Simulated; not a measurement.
# As2H2 (triplet): one geometry, many settings at a displaced geometry (v1)

Aim: run As2H2 (triplet) at one geometry under a spread of methods and options, and see what each costs and gives.

The runs use an electronic-structure code, Gaussian basis; the settings change from run to run.

31 further runs of the same task are left out: 13 that didn't finish, 18 set aside as unsound or not needed.

## Step 1: The system

The geometry is a PBE0/def2-TZVP stationary point (not a proven minimum) with its atoms shifted at random (size 0.040 Å). No spin-orbit coupling is included. The filled d shell of As may be among the frozen orbitals whatever the setting's name suggests; the logs give the count.

4 atoms, charge 0, spin multiplicity 3.

Atoms are counted from 1 here; the program's logs count them from 0.

Bond lengths: As1–As2 2.431 Å, As1–H3 1.524 Å, As1–H4 1.471 Å. Angles: As2–As1–H3 91.8°, As2–As1–H4 93.6°, H3–As1–H4 91.2°.

## Step 2: CCSDT(Q)/B/STO-3G

The input, in.yaml:

```yaml
crystal:
  periodic: [false, false, false]
  atoms:
    - {symbol: As, position_ang: [-0.046224, 0.007808, 1.197510]}
    - {symbol: As, position_ang: [0.019390, -0.008335, -1.232376]}
    - {symbol: H, position_ang: [1.048679, -1.048633, 1.280897]}
    - {symbol: H, position_ang: [0.945900, 1.087771, 1.310699]}
basis:
  gaussian: {orbitals: STO-3G}
magnetization: {spin_polarized: true, initial_magnetization: 2}
hamiltonian: {xc: {name: r2SCAN}}
correlation: {method: ccsdt_q_b, electrons: outside_noble_gas}
```

Launch:

```bash
$ dft run in.yaml --threads 1 --pin off --events-out ev --progress --plain --max-ram 2393MiB
```

The program printed, shortened:

```text
Functional definition: r2SCAN
  name "r2SCAN"
  cite "Furness, Kaplan, Ning, Perdew & Sun, J. Phys. Chem. Lett. 11, 8208 (2020) doi:10.1021/acs.jpclett.0c02405"
  cite "Furness, Kaplan, Ning, Perdew & Sun, J. Phys. Chem. Lett. 11, 9248 (2020) doi:10.1021/acs.jpclett.0c03077"
  parent r2scan
[...]
472 factors; integrals over basis functions are off by at most 3.6e-8 eV
[...]
mean field -120341.95938496 eV, -4422.4854366877 hartree, gradient 2.7e-6 eV, S^2 2.008368; 0 other end points of the search recorded, 0 dependent functions left out
28 core orbitals not correlated: weight in the atoms' cores, before any rotation towards them, 0.986 or more for the frozen orbitals, at most 0.003 for the correlated occupied ones
reference -120266.58314822 eV, -4419.7154110791 hartree; 7, 5 occupied and 3, 5 virtual orbitals, 472 factors
second order -1.15421592 eV of doubles, -0.13022411 eV of singles
cycle   1  -1.59332391 eV  change   -3.1e-1 eV  update   5.3e-2
[...]
cycle  14  -1.79742910 eV  change    5.1e-7 eV  update   3.2e-7
perturbative correction -0.00043591 eV, -0.0000160195 hartree
Total energy: -120268.38101323 eV, -4419.7814813996 hartree
```

Run time: 11 s. Hardware: 1 thread of Intel Xeon at 2.50GHz, shared host.

From the report: ⟨S²⟩ of the determinant 2.008 (pure triplet: 2.00); correlation -1.7979 eV; T1 0.018; largest double amplitude 0.08. The orbitals are Kohn-Sham ones, so correlation energy and T1 don't compare with those on Hartree-Fock orbitals.

## Step 3: CCSD on UHF/cc-pVDZ

in.yaml, as its differences from that of step 2:

```diff
@@ -8,5 +8,4 @@
 basis:
-  gaussian: {orbitals: STO-3G}
+  gaussian: {orbitals: cc-pVDZ, point_charges: [{charge: -1.00, position_ang: [5.706, 0.469, -0.600]}]}
 magnetization: {spin_polarized: true, initial_magnetization: 2}
-hamiltonian: {xc: {name: r2SCAN}}
-correlation: {method: ccsdt_q_b, electrons: outside_noble_gas}
+correlation: {method: ccsd, electrons: outside_noble_gas, diis_vectors: 4}
```

Launched as before.

The program printed, shortened:

```text
Functional definition: HF
  name "HF"
  cite "Fock, Z. Phys. 61, 126 (1930) doi:10.1007/BF01340294"
  parent pbe
[...]
744 factors; integrals over basis functions are off by at most 1.1e-3 eV
[...]
mean field -121621.32642644 eV, -4469.5013082758 hartree, gradient 1.3e-6 eV, S^2 2.022280; 2 other end points of the search recorded, 0 dependent functions left out
determinant -121621.32642644 eV, -4469.5013082758 hartree, with singles and doubles -121627.18658708 eV, -4469.7166652072 hartree
determinant -121618.57226754 eV, -4469.4000948030 hartree, with singles and doubles -121624.38322826 eV, -4469.6136436707 hartree
determinant -121618.27541112 eV, -4469.3891855307 hartree, with singles and doubles -121624.09478412 eV, -4469.6030435441 hartree
28 core orbitals not correlated: weight in the atoms' cores, before any rotation towards them, 1.000 or more for the frozen orbitals, at most 0.000 for the correlated occupied ones
reference -121621.32642644 eV, -4469.5013082758 hartree; 7, 5 occupied and 29, 31 virtual orbitals, 744 factors
second order -4.87863219 eV of doubles, -0.00000000 eV of singles
cycle   1  -5.86013461 eV  change    2.6e-5 eV  update   6.7e-4
[...]
cycle   6  -5.86024599 eV  change   -7.6e-6 eV  update   1.2e-5
Total energy: -121627.18667243 eV, -4469.7166683436 hartree
```

It took 25 s on 1 thread of Intel Xeon at 2.50GHz, shared host.

From the report: ⟨S²⟩ of the determinant 2.022 (pure triplet: 2.00); correlation -5.8602 eV; T1 0.015; largest double amplitude 0.07.

## Step 4: CCSD(T) on ROHF/def2-SVP

The input, in.yaml:

```yaml
crystal:
  periodic: [false, false, false]
  atoms:
    - {symbol: As, position_ang: [-0.046224, 0.007808, 1.197510]}
    - {symbol: As, position_ang: [0.019390, -0.008335, -1.232376]}
    - {symbol: H, position_ang: [1.048679, -1.048633, 1.280897]}
    - {symbol: H, position_ang: [0.945900, 1.087771, 1.310699]}
basis:
  gaussian: {orbitals: def2-SVP}
magnetization: {spin_polarized: false, initial_magnetization: 2}
correlation: {method: ccsd_t, electrons: outside_noble_gas}
```

The command is unchanged.

The program printed, shortened:

```text
Functional definition: HF
  name "HF"
  cite "Fock, Z. Phys. 61, 126 (1930) doi:10.1007/BF01340294"
  parent pbe
[...]
734 factors; integrals over basis functions are off by at most 1.1e-3 eV
[...]
mean field -121607.58169043 eV, -4468.9961985438 hartree, gradient 2.6e-6 eV, S^2 2.000000; 2 other end points of the search recorded, 0 dependent functions left out
determinant -121607.58169043 eV, -4468.9961985438 hartree, with singles and doubles -121613.67230875 eV, -4469.2200246387 hartree
determinant -121604.74364474 eV, -4468.8919022887 hartree, with singles and doubles -121610.88743472 eV, -4469.1176824057 hartree
determinant -121604.53579674 eV, -4468.8842640154 hartree, with singles and doubles -121610.67977510 eV, -4469.1100510557 hartree
28 core orbitals not correlated: weight in the atoms' cores, before any rotation towards them, 1.000 or more for the frozen orbitals, at most 0.000 for the correlated occupied ones
reference -121607.58169043 eV, -4468.9961985438 hartree; 7, 5 occupied and 39, 41 virtual orbitals, 734 factors
second order -5.04530387 eV of doubles, -0.08019334 eV of singles
cycle   1  -6.09058561 eV  change    3.3e-5 eV  update   6.3e-4
[...]
cycle   6  -6.09064906 eV  change   -9.2e-6 eV  update   1.1e-5
perturbative correction -0.18495461 eV, -0.0067969565 hartree
Total energy: -121613.85729409 eV, -4469.2268227247 hartree
```

Run time: 30 s. Hardware: 1 thread of Intel Xeon at 2.50GHz, shared host.

From the report: correlation -6.2756 eV; T1 0.020; largest double amplitude 0.08.

## Step 5: HF/cc-pVDZ

in.yaml, as its differences from that of step 4:

```diff
@@ -8,4 +8,6 @@
 basis:
-  gaussian: {orbitals: def2-SVP}
-magnetization: {spin_polarized: false, initial_magnetization: 2}
-correlation: {method: ccsd_t, electrons: outside_noble_gas}
+  gaussian: {orbitals: cc-pVDZ}
+magnetization: {spin_polarized: true, initial_magnetization: 2}
+hamiltonian: {xc: hf, pseudopotentials: {relativity: none}}
+accuracy: high
+output: {forces: true, orbitals: {seedname: orbitals}}
```

The command is unchanged.

The program printed, shortened:

```text
Functional definition: HF
  name "HF"
  cite "Fock, Z. Phys. 61, 126 (1930) doi:10.1007/BF01340294"
  parent pbe
[...]
1332 factors; integrals over basis functions are off by at most 4.5e-9 eV
[...]
mean field -121621.26584913 eV, -4469.4990821007 hartree, gradient 1.7e-8 eV, S^2 2.022093; 0 other end points of the search recorded, 0 dependent functions left out
[...]
reference -121621.26584913 eV, -4469.4990821007 hartree; 35, 33 occupied and 29, 31 virtual orbitals, 1332 factors
Total energy: -121621.26584913 eV, -4469.4990821007 hartree
Atom 0 at    -0.046224     0.007808     1.197510 Å, force    -0.195307    -0.847024     0.049738 eV/Å
Atom 1 at     0.019390    -0.008335    -1.232376 Å, force    -0.098114     0.032021    -0.338129 eV/Å
Atom 2 at     1.048679    -1.048633     1.280897 Å, force    -0.229488    -0.018853     0.141315 eV/Å
Atom 3 at     0.945900     1.087771     1.310699 Å, force     0.522910     0.833856     0.147076 eV/Å
Dipole moment:     0.093996     0.020220     0.049003 e Å
```

Run time: 17 s. Hardware: 1 thread of Intel Xeon at 2.50GHz, shared host.

From the report: ⟨S²⟩ of the determinant 2.022 (pure triplet: 2.00).

## Step 6: CCSD(T) on UHF/cc-pVDZ

in.yaml, as its differences from that of step 5:

```diff
@@ -10,4 +10,4 @@
 magnetization: {spin_polarized: true, initial_magnetization: 2}
-hamiltonian: {xc: hf, pseudopotentials: {relativity: none}}
-accuracy: high
-output: {forces: true, orbitals: {seedname: orbitals}}
+hamiltonian: {pseudopotentials: {relativity: none}}
+correlation: {method: ccsd_t, electrons: outside_noble_gas}
+output: {forces: true}
```

Launched as before.

The program printed, shortened:

```text
Functional definition: HF
  name "HF"
  cite "Fock, Z. Phys. 61, 126 (1930) doi:10.1007/BF01340294"
  parent pbe
[...]
744 factors; integrals over basis functions are off by at most 1.1e-3 eV
[...]
mean field -121621.26572214 eV, -4469.4990774339 hartree, gradient 1.3e-6 eV, S^2 2.022093; 2 other end points of the search recorded, 0 dependent functions left out
determinant -121621.26572214 eV, -4469.4990774339 hartree, with singles and doubles -121627.12955787 eV, -4469.7145694221 hartree
determinant -121618.54319153 eV, -4469.3990262795 hartree, with singles and doubles -121624.35445545 eV, -4469.6125862893 hartree
determinant -121618.33260837 eV, -4469.3912874910 hartree, with singles and doubles -121624.14673760 eV, -4469.6049527991 hartree
28 core orbitals not correlated: weight in the atoms' cores, before any rotation towards them, 1.000 or more for the frozen orbitals, at most 0.000 for the correlated occupied ones
reference -121621.26572214 eV, -4469.4990774339 hartree; 7, 5 occupied and 29, 31 virtual orbitals, 744 factors
second order -4.87854524 eV of doubles, -0.00000000 eV of singles
cycle   1  -5.86382208 eV  change    1.4e-5 eV  update   7.6e-4
[...]
cycle   9  -5.86393929 eV  change   -5.6e-7 eV  update   6.9e-7
perturbative correction -0.16576003 eV, -0.0060915687 hartree
[...]
Total energy: -121627.29542146 eV, -4469.7206647968 hartree
Atom 0 at    -0.046224     0.007808     1.197510 Å, force    -0.787998    -0.834663     0.325348 eV/Å
Atom 1 at     0.019390    -0.008335    -1.232376 Å, force    -0.037607     0.025408    -0.535857 eV/Å
Atom 2 at     1.048679    -1.048633     1.280897 Å, force     0.048947    -0.164346     0.094192 eV/Å
Atom 3 at     0.945900     1.087771     1.310699 Å, force     0.776657     0.973602     0.116316 eV/Å
Dipole moment:     0.089449     0.017508     0.040398 e Å
```

Wall time 35 s (1 thread of Intel Xeon at 2.50GHz, shared host).

From the report: ⟨S²⟩ of the determinant 2.022 (pure triplet: 2.00); correlation -6.0297 eV; T1 0.016; largest double amplitude 0.07.

## Step 7: All runs side by side

| level | correlated | functions | energy (eV) | time |
| --- | --- | --- | --- | --- |
| CCSDT(Q)/B/STO-3G (on r2SCAN orbitals) | outside noble gas | 38 | -120268.3810 | 11 s |
| CCSD on UHF/cc-pVDZ (beside a point charge) | outside noble gas | 64 | -121627.1867 | 25 s |
| CCSD(T) on ROHF/def2-SVP | outside noble gas | 74 | -121613.8573 | 30 s |
| HF/cc-pVDZ |  | 64 | -121621.2658 | 17 s |
| CCSD(T) on UHF/cc-pVDZ | outside noble gas | 64 | -121627.2954 | 35 s |

## Step 8: Results

| quantity | value |
| --- | --- |
| runs | 5 |
| quickest | CCSDT(Q)/B/STO-3G (on r2SCAN orbitals), 11 s |
| slowest | CCSD(T) on UHF/cc-pVDZ, 35 s |

What this shows: Total energies in different bases, with other cores or another treatment of relativity can't be set against each other. CCSD(T) on UHF/cc-pVDZ took 3 times as long as CCSDT(Q)/B/STO-3G (on r2SCAN orbitals); the jobs differ in more than the method.
